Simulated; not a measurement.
A first try at a point defect in a supercell of CuS, space group F-43m, using the Python package of the program (0.2.0).

The script, `defect_cus.py`:
```python
# -*- coding: utf-8 -*-
'''A vacancy in a supercell of CuS, against the perfect cell.'''

import dft
import numpy as np

lattice = dft.Lattice(
    (0.0, 2.58003, 2.58003),
    (2.58003, 0.0, 2.58003),
    (2.58003, 2.58003, 0.0),
)
sites = [
    ('Cu', (0.25, 0.25, 0.25)),
    ('S', (0.0, 0.0, 0.0)),
]
crystal = dft.Crystal(lattice=lattice)
for symbol, position in sites:
    crystal = crystal.atom(symbol, position)
host = crystal.supercell(2)
defective = host.vacancy('S', at=(0.0, 0.0, 0.0))

def settled(structure):
    return (
        structure.calculation()
        .functional('LDA')
        .basis(18 * dft.Ha)
        .kpoints(density=2.0)
        .occupations('gaussian')
        .scf(tolerance=1e-10)
        .band_table()
    )


perfect = settled(host).run(threads=1).report
job = settled(defective).forces()
outcome = job.run(threads=1)
summary = outcome.report

n_host, n_defect = len(perfect['lattice']['sites']), len(summary['lattice']['sites'])
print(f'perfect cell: {n_host} atoms, F = {perfect["free_energy_ev"]:.4f} eV')
print(f'defect cell:  {n_defect} atoms, F = {summary["free_energy_ev"]:.4f} eV')
# chemical potentials are still to be added to this difference
print(f'difference {summary["free_energy_ev"] - perfect["free_energy_ev"]:.4f} eV (no chemical potentials)')

pull = np.linalg.norm(summary['forces_ev_ang'], axis=1)
for atom in np.argsort(-pull)[:5]:
    print(f'force on {outcome.lattice.sites[atom].symbol}{atom}: {pull[atom]:.3f} eV/A')
```

Output of `python defect_cus.py`:
```text
Traceback (most recent call last):
  File "defect_cus.py", line 7, in <module>
    lattice = dft.Lattice(
        (0.0, 2.58003, 2.58003),
        (2.58003, 0.0, 2.58003),
        (2.58003, 2.58003, 0.0),
    )
TypeError: Lattice.__init__() takes 1 positional argument but 4 were given
```

Why does it end like this?

The fault: a lattice is made by Lattice.of, not by the class itself. The change:

```diff
--- before
+++ after
@@ -6,3 +6,3 @@
 
-lattice = dft.Lattice(
+lattice = dft.Lattice.of(
     (0.0, 2.58003, 2.58003),
```

The mended script runs so:

```console
$ python defect_cus.py
perfect cell: 16 atoms, F = -59405.4786 eV
defect cell:  15 atoms, F = -58533.4703 eV
difference 872.0083 eV (no chemical potentials)
force on Cu0: 1.040 eV/A
force on Cu1: 1.040 eV/A
force on Cu3: 1.040 eV/A
force on Cu7: 1.040 eV/A
force on S12: 0.280 eV/A
```

Absolute energies stand on the zero of these potentials, so only differences at equal settings mean something. A total without «per atom» is that of the whole cell that was run. The run is spin-unpolarised. The atoms stand at ideal sites; relaxing them can change energy and levels by an eV or more. The difference holds no chemical potentials. Errors of mesh and smearing per atom add up over the supercell, so the energy can be off by tenths of an eV. The structure comes from a database of computed cells and needn't be a stable or known phase. The supercell is small, so the defect meets its images and the energies aren't those of an isolated defect; a partly filled defect level may also lower its energy by spin or distortion. For a charged cell the difference holds no correction, alignment or term for the electrons' reservoir. Run time: 30 s on 1 thread of Arm Neoverse V2, with other jobs on the host, peak memory 0.62 GiB.
